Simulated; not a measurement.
# Sc4Zn: a trial structure relaxed

The task: take a trial cell of Sc4Zn to zero force and stress.

Method: DFT PBE, scalar-relativistic, plane waves, PAW.

### Step 1. The system as given

It takes space group Im-3m (No. 229, cubic). The conventional cell has a = 5.654 Å, b = 5.654 Å, c = 5.654 Å, α = 90.00°, β = 90.00°, γ = 90.00°. Sc (site symmetry -3m) has 2 Zn at 2.45 Å as nearest neighbours. Zn (site symmetry m-3m) is surrounded by 8 Sc at 2.45 Å.

Coordinates:

```cif
data_structure
_symmetry_space_group_name_H-M 'Im-3m'
_symmetry_Int_Tables_number 229
_cell_length_a 5.6541
_cell_length_b 5.6541
_cell_length_c 5.6541
_cell_angle_alpha 90.000
_cell_angle_beta 90.000
_cell_angle_gamma 90.000
_cell_volume 180.75
loop_
_atom_site_label
_atom_site_type_symbol
_atom_site_symmetry_multiplicity
_atom_site_Wyckoff_symbol
_atom_site_fract_x
_atom_site_fract_y
_atom_site_fract_z
_atom_site_occupancy
Sc1 Sc 8 c 0.25000 0.25000 0.75000 1
Zn1 Zn 2 a 0.00000 0.00000 0.00000 1
```

Recipe of the guess: species swapped into a database cell of CrGa4 (Im-3m, No. 229), with Zn on the Cr sites and Sc on the Ga sites. The dimensions are guesses.

### Step 2. A first look at the guess

input.yaml reads:

```yaml
crystal:
  lattice:
    - [-2.82703667, 2.82703667, 2.82703667]
    - [2.82703667, -2.82703667, 2.82703667]
    - [2.82703667, 2.82703667, -2.82703667]
  atoms:
    - { symbol: Sc, position: [0.0, 0.0, 0.5] }
    - { symbol: Sc, position: [0.0, 0.5, 0.0] }
    - { symbol: Sc, position: [0.5, 0.0, 0.0] }
    - { symbol: Sc, position: [0.5, 0.5, 0.5] }
    - { symbol: Zn, position: [0.0, 0.0, 0.0] }
basis:
  ecutwfc: 420
kpoints:
  mp_grid: { grid: [4, 4, 4] }
hamiltonian:
  xc: pbe
scf:
  occupations: { method: gaussian, width: 0.1 }
  lower_state_search: "off"
output:
  forces: true
  stress: true
  eigenvalues: true
```

Command:

```console
dft run input.yaml --threads 1 --pin off --max-ram 2048MiB --backend cpu --events-out ev --progress --plain --runs-dir out
```

Log, cut to the lines that bear on the results:

```text
Warning: RAYON_NUM_THREADS=1 ignored (pool sized by the plan → 1); use --threads N
[...]
Pseudopotentials: kind: paw
Pseudopotential: Sc, paw, valence charge 11, recommended cutoff 420 eV (normal), Sc.paw
Pseudopotential: Zn, paw, valence charge 12, recommended cutoff 420 eV (normal), Zn.paw
Functional definition: PBE
[...]
Crystal: 5 atoms, lattice volume = 90.376 Å³
Basis set: ecut = 420 eV, 1745 PW (Γ), exchange–correlation on 72×72×72 points (8 copies of the dense FFT grid, shifted against one another)
Bands: 34, of which v1, the nominal top of the filled ones, is band 28 counted from 1 (27 counted from 0)
Symmetry: 48 space group operations
Space group: Im-3m (ITA 229), of the structure as read, at distance tolerance 4.5e-5 Å
[...]
SCF converged after 9 iterations
Free energy (F): -11857.536891 eV
[...]
E sigma→0 (E₀):  -11857.524565 eV
Entropy (-TS):   -0.024650 eV (-4.930 meV/atom)
Fermi energy:    12.492471 eV
[...]
--- Forces (eV/Å), atoms counted from 1 ---
  atom   1  Sc     0.00000000    -0.00000000    -0.00000000
  atom   2  Sc     0.00000000    -0.00000000     0.00000000
  atom   3  Sc     0.00000000    -0.00000000    -0.00000000
  atom   4  Sc     0.00000000    -0.00000000     0.00000000
  atom   5  Zn     0.00000000     0.00000000     0.00000000
[...]
--- Stress (GPa, compression-positive) ---
       31.449317      -0.000000      -0.000000
        0.000000      31.449317      -0.000000
       -0.000000      -0.000000      31.449317
  P = ⅓ Tr σ = 31.4493 GPa (314.493 kbar)
--- Band table (eV; the first three rows and the last of 8) ---
[...]
```

Run time: 1.9 s. Hardware: 1 thread of Intel Xeon Platinum 8488C (Sapphire Rapids), shared host; peak memory 0.42 GiB.

From the probe: pressure 31.4 GPa, largest force 0.00 eV/Å, gap on this mesh none (metal). A cheap, loose relaxation comes first.

### Step 3. A loose first relaxation

Edit input.yaml of step 2 so:

```diff
@@ -24 +24,6 @@
   eigenvalues: true
+relax:
+  adjacent_minimum: "off"
+  f_tol: 0.04
+  max_steps: 70
+  cell: { stress_tol: 0.4 }
```

Command:

```console
dft run input.yaml --threads 1 --pin off --max-ram 2048MiB --backend cpu --events-out ev --progress --plain --runs-dir out
```

Log:

```text
Warning: RAYON_NUM_THREADS=1 ignored (pool sized by the plan → 1); use --threads N
Engine: dft, x86_64-unknown-linux-gnu
[... 4 set-up lines as earlier in the session ...]
  parameter kappa = 0.804
  parameter beta = 0.06672455060314922
  exchange = pbe_x(kappa = kappa, mu = beta*pi^2/3)
  correlation = pbe_c(beta = beta)
Crystal: 5 atoms, lattice volume = 90.376 Å³
Basis set: ecut = 420 eV, 1745 PW (Γ), exchange–correlation on 72×72×72 points (8 copies of the dense FFT grid, shifted against one another)
Bands: 34, of which v1, the nominal top of the filled ones, is band 28 counted from 1 (27 counted from 0)
[... 2 set-up lines as earlier in the session ...]
k-points: 8 of 64
Non-local potential: Sc, projectors of the file, l = 0: 3, l = 1: 2, l = 2: 3, l = 3: 1
Non-local potential: Zn, projectors of the file, l = 0: 2, l = 1: 2, l = 2: 3, l = 3: 1
PAW form: soft (Blöchl's): semilocal exchange-correlation on the pseudo side does not see the compensation charge
PAW one-centre angular grid: Sc, 590 points (default); XC on 64 Gauss nodes
PAW one-centre angular grid: Zn, 590 points (default); XC on 64 Gauss nodes
Initial density: superposition of atomic densities (neutral atoms: chi_scale 0, normalization atom), corrected by the library's trained network
Initial wavefunctions: pseudopotential atomic-orbital guess
Functional: x = pbe(κ = 0.804, μ = 0.2195149727645171), c = pbe(β = 0.06672455060314922)
SCF iter   1: F=—  HF=-11857.554337 eV  |F-HF|=—  |Δ(HF+E_count)|=         —  Δρ=5.01e-3  dr2=5.40e-2  ethr=1.77e-3  ⟨swp⟩=5.4  Hψ=1084  notcnv=0
preconditioner: auto → Kerker (q_TF=auto, 2.519 Å⁻¹)  [metal: Δε(μ)=0.093 eV  Ē_g=5.559 eV  σ=0.100 eV  W_gap=0.49  n_scr=18 (ndim 8)  ℏωp=19.1 eV  f_vac=0.000  D(μ)=5.25/eV (n_scr^D=54)]
SCF iter   2: F=—  HF=-11857.544847 eV  |F-HF|=—  |Δ(HF+E_count)|=   9.49e-3  Δρ=3.62e-3  dr2=2.91e-2  ethr=9.64e-5  ⟨swp⟩=1.0  Hψ=336  notcnv=0
SCF iter   3: F=—  HF=-11857.538302 eV  |F-HF|=—  |Δ(HF+E_count)|=   6.55e-3  Δρ=2.35e-3  dr2=2.82e-3  ethr=5.19e-5  ⟨swp⟩=2.0  Hψ=359  notcnv=0
SCF iter   4: F=—  HF=-11857.537090 eV  |F-HF|=—  |Δ(HF+E_count)|=   1.21e-3  Δρ=8.84e-4  dr2=8.56e-4  ethr=5.03e-6  ⟨swp⟩=2.0  Hψ=363  notcnv=0
SCF iter   5: F=—  HF=-11857.536919 eV  |F-HF|=—  |Δ(HF+E_count)|=   1.71e-4  Δρ=2.25e-4  dr2=1.07e-4  ethr=1.53e-6  ⟨swp⟩=2.9  Hψ=518  notcnv=0
SCF iter   6: F=—  HF=-11857.536895 eV  |F-HF|=—  |Δ(HF+E_count)|=   2.34e-5  Δρ=7.95e-5  dr2=1.34e-5  ethr=1.91e-7  ⟨swp⟩=1.9  Hψ=301  notcnv=0
SCF iter   7: F=—  HF=-11857.536891 eV  |F-HF|=—  |Δ(HF+E_count)|=   4.59e-6  Δρ=1.95e-5  dr2=6.53e-7  ethr=2.39e-8  ⟨swp⟩=2.0  Hψ=312  notcnv=0
SCF iter   8: F=—  HF=-11857.536891 eV  |F-HF|=—  |Δ(HF+E_count)|=   1.01e-7  Δρ=8.38e-6  dr2=1.24e-7  ethr=1.79e-10  ⟨swp⟩=6.5  Hψ=963  notcnv=0
SCF iter   9: F=-11857.536891 eV  HF=-11857.536891 eV  |F-HF|=1.16e-8  |Δ(HF+E_count)|=   2.68e-8  Δρ=2.93e-6  dr2=1.51e-8  ethr=1.79e-10  ⟨swp⟩=4.2  Hψ=778  notcnv=0
SCF 1 converged in 9 iterations: F = -11857.536891 eV  dr2 = 1.51e-8
relax step   1: F+E_penalty+E_count = -11857.53689057 eV  Δ(F+E_penalty+E_count) = +0.000e0 eV  max|allowed force component| = 1.016e-29 eV/Å  Δτ_max = 0.0000 Å  P = +31.449 GPa  Ω = 90.376 Å³  (9 SCF iters, dr2 threshold 1.00e-7 eV, accepted)
Crystal: 5 atoms, lattice volume = 104.249 Å³
Basis set: ecut = 420 eV, 2093 PW (Γ), exchange–correlation on 72×72×72 points (8 copies of the dense FFT grid, shifted against one another)
Initial density: handed on by an earlier stage of this run
Initial wavefunctions: those handed on with the density
iter 1 solved again at ethr=3.33e-4 eV; its pass at ethr=3.10e-3 eV (dr2=1.86e-1 eV) is discarded
SCF iter   1: F=—  HF=-11859.495386 eV  |F-HF|=—  |Δ(HF+E_count)|=         —  Δρ=1.51e-2  dr2=1.87e-1  ethr=3.33e-4  ⟨swp⟩=1.2  Hψ=1546  notcnv=0
preconditioner: auto → Kerker (q_TF=auto, 2.460 Å⁻¹)  [metal: Δε(μ)=0.079 eV  Ē_g=5.382 eV  σ=0.100 eV  W_gap=0.40  n_scr=18 (ndim 8)  ℏωp=17.8 eV  f_vac=0.000  D(μ)=7.88/eV (n_scr^D=86)]
SCF iter   2: F=—  HF=-11859.452166 eV  |F-HF|=—  |Δ(HF+E_count)|=   4.32e-2  Δρ=3.54e-3  dr2=1.62e-2  ethr=3.33e-4  ⟨swp⟩=2.0  Hψ=403  notcnv=0
SCF iter   3: F=—  HF=-11859.442405 eV  |F-HF|=—  |Δ(HF+E_count)|=   9.76e-3  Δρ=3.23e-3  dr2=1.22e-2  ethr=2.89e-5  ⟨swp⟩=2.0  Hψ=345  notcnv=0
SCF iter   4: F=—  HF=-11859.439114 eV  |F-HF|=—  |Δ(HF+E_count)|=   3.29e-3  Δρ=1.33e-3  dr2=1.29e-3  ethr=2.18e-5  ⟨swp⟩=2.0  Hψ=317  notcnv=0
SCF iter   5: F=—  HF=-11859.439207 eV  |F-HF|=—  |Δ(HF+E_count)|=   9.30e-5  Δρ=2.82e-4  dr2=7.83e-5  ethr=2.30e-6  ⟨swp⟩=2.0  Hψ=390  notcnv=0
SCF iter   6: F=—  HF=-11859.439174 eV  |F-HF|=—  |Δ(HF+E_count)|=   3.25e-5  Δρ=8.59e-5  dr2=9.54e-6  ethr=1.40e-7  ⟨swp⟩=2.0  Hψ=391  notcnv=0
SCF iter   7: F=—  HF=-11859.439174 eV  |F-HF|=—  |Δ(HF+E_count)|=   3.21e-7  Δρ=3.05e-5  dr2=7.75e-7  ethr=1.70e-8  ⟨swp⟩=2.0  Hψ=378  notcnv=0
SCF iter   8: F=-11859.439174 eV  HF=-11859.439174 eV  |F-HF|=1.71e-10  |Δ(HF+E_count)|=   1.24e-7  Δρ=4.00e-6  dr2=1.85e-8  ethr=8.93e-10  ⟨swp⟩=8.8  Hψ=1307  notcnv=0
SCF 2 converged in 8 iterations: F = -11859.439174 eV  dr2 = 1.85e-8
relax step   2: F+E_penalty+E_count = -11859.43917402 eV  Δ(F+E_penalty+E_count) = -1.902e0 eV  max|allowed force component| = 1.262e-29 eV/Å  Δτ_max = 0.0000 Å  P = +14.220 GPa  Ω = 104.249 Å³  energy of the carried Pulay correction = -4.273e-3 eV  (8 SCF iters, dr2 threshold 5.00e-7 eV, accepted)
Crystal: 5 atoms, lattice volume = 119.303 Å³
Basis set: ecut = 420 eV, 2315 PW (Γ), exchange–correlation on 72×72×72 points (8 copies of the dense FFT grid, shifted against one another)
iter 1 solved again at ethr=2.83e-4 eV; its pass at ethr=3.10e-3 eV (dr2=1.58e-1 eV) is discarded
SCF iter   1: F=—  HF=-11860.272335 eV  |F-HF|=—  |Δ(HF+E_count)|=         —  Δρ=1.30e-2  dr2=1.56e-1  ethr=2.83e-4  ⟨swp⟩=1.1  Hψ=1466  notcnv=0
preconditioner: auto → Kerker (q_TF=auto, 2.405 Å⁻¹)  [metal: Δε(μ)=0.019 eV  Ē_g=5.036 eV  σ=0.100 eV  W_gap=0.11  n_scr=18 (ndim 8)  ℏωp=16.7 eV  f_vac=0.000  D(μ)=11.04/eV (n_scr^D=140)]
SCF iter   2: F=—  HF=-11860.236363 eV  |F-HF|=—  |Δ(HF+E_count)|=   3.60e-2  Δρ=2.93e-3  dr2=1.51e-2  ethr=2.79e-4  ⟨swp⟩=2.0  Hψ=387  notcnv=0
SCF iter   3: F=—  HF=-11860.227675 eV  |F-HF|=—  |Δ(HF+E_count)|=   8.69e-3  Δρ=2.80e-3  dr2=1.10e-2  ethr=2.70e-5  ⟨swp⟩=2.0  Hψ=392  notcnv=0
SCF iter   4: F=—  HF=-11860.224368 eV  |F-HF|=—  |Δ(HF+E_count)|=   3.31e-3  Δρ=1.08e-3  dr2=1.08e-3  ethr=1.96e-5  ⟨swp⟩=2.0  Hψ=317  notcnv=0
SCF iter   5: F=—  HF=-11860.224372 eV  |F-HF|=—  |Δ(HF+E_count)|=   3.64e-6  Δρ=1.92e-4  dr2=5.48e-5  ethr=1.93e-6  ⟨swp⟩=2.0  Hψ=387  notcnv=0
SCF iter   6: F=—  HF=-11860.224359 eV  |F-HF|=—  |Δ(HF+E_count)|=   1.32e-5  Δρ=6.12e-5  dr2=5.61e-6  ethr=9.79e-8  ⟨swp⟩=2.0  Hψ=467  notcnv=0
SCF iter   7: F=—  HF=-11860.224359 eV  |F-HF|=—  |Δ(HF+E_count)|=   1.03e-7  Δρ=2.72e-5  dr2=6.38e-7  ethr=1.00e-8  ⟨swp⟩=2.0  Hψ=374  notcnv=0
SCF iter   8: F=-11860.224359 eV  HF=-11860.224359 eV  |F-HF|=8.09e-10  |Δ(HF+E_count)|=   6.21e-8  Δρ=3.45e-6  dr2=1.73e-8  ethr=8.93e-10  ⟨swp⟩=6.4  Hψ=1107  notcnv=0
SCF 3 converged in 8 iterations: F = -11860.224359 eV  dr2 = 1.73e-8
relax step   3: F+E_penalty+E_count = -11860.22435894 eV  Δ(F+E_penalty+E_count) = -7.852e-1 eV  max|allowed force component| = 5.730e-29 eV/Å  Δτ_max = 0.0000 Å  P = +3.532 GPa  Ω = 119.303 Å³  energy of the carried Pulay correction = -8.276e-3 eV  (8 SCF iters, dr2 threshold 5.00e-7 eV, accepted)
[... 11 lines left out ...]
relax step   4: F+E_penalty+E_count = -11860.29771851 eV  Δ(F+E_penalty+E_count) = -7.336e-2 eV  max|allowed force component| = 1.088e-29 eV/Å  Δτ_max = 0.0000 Å  P = +0.571 GPa  Ω = 125.271 Å³  energy of the carried Pulay correction = -9.712e-3 eV  (6 SCF iters, dr2 threshold 5.00e-7 eV, accepted)
[... 11 lines left out ...]
relax step   5: F+E_penalty+E_count = -11860.29969527 eV  Δ(F+E_penalty+E_count) = -1.977e-3 eV  max|allowed force component| = 1.478e-29 eV/Å  Δτ_max = 0.0000 Å  P = +0.025 GPa  Ω = 126.491 Å³  energy of the carried Pulay correction = -9.996e-3 eV  (6 SCF iters, dr2 threshold 5.00e-7 eV, accepted)
[... 12 lines left out ...]
relax step   6: F+E_penalty+E_count = -11860.32744829 eV  Δ(F+E_penalty+E_count) = -2.775e-2 eV  max|allowed force component| = 1.809e-29 eV/Å  Δτ_max = 0.0000 Å  P = +0.448 GPa  Ω = 126.491 Å³  stress off target by 4.48e-1 GPa  SCF on the basis re-selected at this cell (its energy is not comparable with the rows above)  (7 SCF iters)
[... 12 lines left out ...]
relax step   7: F+E_penalty+E_count = -11860.32885358 eV  Δ(F+E_penalty+E_count) = -1.405e-3 eV  max|allowed force component| = 2.093e-29 eV/Å  Δτ_max = 0.0000 Å  P = +0.056 GPa  Ω = 127.506 Å³  energy of the carried Pulay correction = -1.826e-4 eV  (6 SCF iters, dr2 threshold 5.00e-7 eV, accepted)
iter 1 solved again at ethr=4.06e-6 eV; its pass at ethr=3.10e-3 eV (dr2=2.27e-3 eV) is discarded
SCF iter   1: F=—  HF=-11860.329021 eV  |F-HF|=—  |Δ(HF+E_count)|=         —  Δρ=9.53e-6  dr2=2.50e-8  ethr=4.06e-6  ⟨swp⟩=2.8  Hψ=1572  notcnv=0
eigensolver tolerance schedule: the retry pair's looser diagonalisation over-reported the residual by 91077.99 of it (diagonalisation noise at an unbounded share of the residual, at the tolerance the schedule requests for it); recorded, not acted on — ethr = c·dr2/N_el stays at c = 1.0e-1
preconditioner: auto → Kerker (q_TF=auto, 2.379 Å⁻¹)  [metal: Δε(μ)=0.019 eV  Ē_g=4.637 eV  σ=0.100 eV  W_gap=0.11  n_scr=18 (ndim 8)  ℏωp=16.1 eV  f_vac=0.000  D(μ)=11.96/eV (n_scr^D=140)]
SCF iter   2: F=—  HF=-11860.329028 eV  |F-HF|=—  |Δ(HF+E_count)|=   6.37e-6  Δρ=9.78e-6  dr2=4.12e-8  ethr=4.46e-11  ⟨swp⟩=3.8  Hψ=730  notcnv=0
SCF iter   3: F=—  HF=-11860.329028 eV  |F-HF|=—  |Δ(HF+E_count)|=   4.75e-9  Δρ=2.89e-6  dr2=3.21e-9  ethr=4.46e-11  ⟨swp⟩=2.8  Hψ=484  notcnv=0
iter 4 did not close the SCF: its close was put off for the readings that it lacked (scf_convergence_deferred on its scf_iter line)
SCF iter   4: F=-11860.329028 eV  HF=-11860.329028 eV  |F-HF|=4.00e-10  |Δ(HF+E_count)|=   1.02e-9  Δρ=7.51e-7  dr2=4.74e-10  ethr=5.74e-12  ⟨swp⟩=2.2  Hψ=389  notcnv=0
iter 5 did not close the SCF: its close was put off for the readings that it lacked (scf_convergence_deferred on its scf_iter line)
SCF iter   5: F=-11860.329028 eV  HF=-11860.329028 eV  |F-HF|=2.36e-11  |Δ(HF+E_count)|=  1.82e-12  Δρ=3.46e-7  dr2=1.30e-10  ethr=1.00e-12  ⟨swp⟩=2.9  Hψ=499  notcnv=0
SCF iter   6: F=-11860.329028 eV  HF=-11860.329028 eV  |F-HF|=1.09e-11  |Δ(HF+E_count)|=  1.82e-11  Δρ=1.42e-7  dr2=2.92e-11  ethr=1.00e-12  ⟨swp⟩=2.6  Hψ=665  notcnv=0
SCF 8 converged in 6 iterations: F = -11860.329028 eV  dr2 = 2.92e-11
relax step   8: F+E_penalty+E_count = -11860.32902762 eV  Δ(F+E_penalty+E_count) = -1.740e-4 eV  max|allowed force component| = 2.051e-29 eV/Å  Δτ_max = 0.0000 Å  P = +0.055 GPa  Ω = 127.506 Å³  stress off target by 5.49e-2 GPa  SCF on the basis re-selected at this cell (its energy is not comparable with the rows above)  (6 SCF iters)
basis re-selected at this cell: Δ(F+E_penalty+E_count) = -1.740e-4 eV, ΔP = -0.001 GPa vs the last step (what re-selecting the basis moved, of the pressure what is left beyond the Pulay correction that the steps carried, after the strain that the cell walked since its last selection, with what the two solves' SCF thresholds leave and, on support functions, any second-order correction that the steps lacked; it is no measure of the basis error at this ecutwfc). This SCF's stress stands 5.49e-2 GPa from its target on what of the cell is left free (relax.cell.stress_tol is 4.00e-1 GPa) and its largest allowed force component is 2.05e-29 eV/Å (relax.f_tol is 4.00e-2 eV/Å): within both
SCF converged after 6 iterations
Free energy (F): -11860.329028 eV
Harris-Foulkes:  -11860.329028 eV  (|F-HF|=1.09e-11)
Internal energy: -11860.269234 eV  (E = F + TS)
E sigma→0 (E₀):  -11860.299131 eV
Entropy (-TS):   -0.059794 eV (-11.959 meV/atom)
Fermi energy:    8.208000 eV
--- Per-component energies (eV) ---
  E_band       = -717.333605
  E_kinetic    = 1171.874144
  E_local      = -5750.487198  (includes V_loc(G=0)·N_el)
  E_nonlocal   = 939.793106
  E_hartree    = 2167.849013
  E_xc         = -554.008866
  E_vxc        = -567.695547  (∫ρ·V_xc dr)
  E_paw        = -5641.286611  (= ΣΔE_a)
  E_vpaw       = -846.516060  (= ΣTr[D̂ρ^β])
  E_aug_tail   = -0.000296  (compensation charges beyond the density's cutoff)
  E_ewald      = -4194.002527
  E_smearing   = -0.059794  (= −TS)
  E_closure    = 0.000000  (closes the sum)
  Σ components = -11860.329028   (vs F -11860.329028, Δ=0.00e0)
--- Forces (eV/Å), atoms counted from 1 ---
  atom   1  Sc     0.00000000     0.00000000    -0.00000000
  atom   2  Sc     0.00000000    -0.00000000     0.00000000
  atom   3  Sc     0.00000000    -0.00000000     0.00000000
  atom   4  Sc     0.00000000    -0.00000000     0.00000000
  atom   5  Zn    -0.00000000     0.00000000    -0.00000000
  max |Σ_I F_I| component: 6.51e-29 eV/Å
--- Stress (GPa, compression-positive) ---
        0.054911       0.000000      -0.000000
        0.000000       0.054911       0.000000
        0.000000       0.000000       0.054911
  P = ⅓ Tr σ = 0.0549 GPa (0.549 kbar)
--- Band table (eV; the first three rows and the last of 8) ---
  k-point 0: bands = ["-41.6425", "-41.5861", "-41.5861", "-41.5861", "-20.4014", "-20.4014", "-20.4014", "-20.3520", "-20.3520", "-20.3520", "-20.1192", "-20.1192", "-20.1192", "-20.1156", "-20.1156", "-20.0089", "0.9811", "0.9811", "0.9811", "1.0780", "1.0780", "1.9561", "5.6897", "7.0944", "7.0944", "8.0108", "8.0108", "8.4096", "8.4096", "8.4096", "9.0843", "9.0843", "9.0843", "10.4173"]
  k-point 1: bands = ["-41.6341", "-41.5942", "-41.5862", "-41.5862", "-20.3909", "-20.3900", "-20.3590", "-20.3346", "-20.3312", "-20.3098", "-20.1575", "-20.1569", "-20.1528", "-20.1367", "-20.1102", "-20.0381", "0.9873", "1.0019", "1.0290", "1.0904", "1.0924", "2.4030", "5.7291", "6.9619", "7.1004", "7.6719", "7.8241", "8.1359", "8.1535", "8.5101", "8.8538", "9.0215", "9.2026", "9.7029"]
  k-point 2: bands = ["-41.6141", "-41.6140", "-41.5863", "-41.5863", "-20.3852", "-20.3842", "-20.2894", "-20.2828", "-20.2603", "-20.2545", "-20.2187", "-20.2158", "-20.2108", "-20.2084", "-20.0837", "-20.0837", "0.9935", "1.0185", "1.0794", "1.1033", "1.1069", "3.1276", "5.0920", "6.9159", "7.0802", "7.1334", "7.9486", "8.3331", "8.4843", "8.5343", "8.5409", "8.9349", "9.0155", "9.6201"]
  k-point 7: bands = ["-41.6138", "-41.6138", "-41.6138", "-41.5590", "-20.4370", "-20.4370", "-20.3589", "-20.3463", "-20.3463", "-20.3463", "-20.1381", "-20.1381", "-20.1381", "-20.0624", "-20.0624", "-20.0624", "1.0891", "1.0891", "1.0891", "1.1207", "1.1207", "4.1692", "5.7033", "5.7033", "5.7033", "7.6641", "7.6641", "7.7236", "7.7236", "7.7236", "8.4217", "8.4217", "8.4217", "9.8924"]
--- Relaxed structure (6 steps of the walk, 6 accepted, 2 SCFs on fresh bases) ---
  F+E_penalty+E_count = -11860.32902762 eV   max|allowed force component| = 2.051e-29 eV/Å   (the final SCF, on the basis selected at the relaxed cell)
  cell:  # Å, volume = 127.5063 Å³
    - [-3.170714677474052, 3.170714677474052, 3.170714677474052]
    - [3.170714677474052, -3.170714677474052, 3.170714677474052]
    - [3.170714677474052, 3.170714677474052, -3.170714677474052]
  atoms:
    - { symbol: Sc, position: [0.0, 0.0, 0.5] }
    - { symbol: Sc, position: [0.0, 0.5, 0.0] }
    - { symbol: Sc, position: [0.5, 0.0, 0.0] }
    - { symbol: Sc, position: [0.5, 0.5, 0.5] }
    - { symbol: Zn, position: [-4.5771750862239847e-36, 2.806624413364341e-35, 2.065051085435727e-35] }
```

It took 16 s on 1 thread of Intel Xeon Platinum 8488C (Sapphire Rapids), shared host; peak memory 0.44 GiB.

Relaxation path:

| step | E - E(step 1) (eV/cell) | largest force component (eV/Å) | pressure (GPa) | volume (Å³) |
| --- | --- | --- | --- | --- |
| 1 | 0.0000 | 0.0000 | 31.45 | 90.38 |
| 2 | -1.9023 | 0.0000 | 14.22 | 104.25 |
| 3 | -2.6875 | 0.0000 | 3.53 | 119.30 |
| 4 | -2.7608 | 0.0000 | 0.57 | 125.27 |
| 5 | -2.7628 | 0.0000 | 0.03 | 126.49 |
| 6 | -2.7906 | 0.0000 | 0.45 | 126.49 |
| 7 | -2.7920 | 0.0000 | 0.06 | 127.51 |
| 8 | -2.7921 | 0.0000 | 0.05 | 127.51 |

Step 1 is the start. Steps 6, 8 each repeat the geometry before them on a plane-wave basis chosen anew, so the energy can jump there without any move.

Lengths and angles in the start's conventional setting:

|  | before | after | change |
| --- | --- | --- | --- |
| a (Å) | 5.654 | 6.341 | +12.2 % |
| b (Å) | 5.654 | 6.341 | +12.2 % |
| c (Å) | 5.654 | 6.341 | +12.2 % |
| volume (Å³/atom) | 18.08 | 25.50 | +41.1 % |
| shortest distance (Å) | 2.448 | 2.746 | +12.2 % |
| space group (0.01 Å) | Im-3m | Im-3m | same |

Forces and stress were held to the start's 48 operations: a distortion of lower symmetry was not tested.

(Part 1 of 4 ends here.)
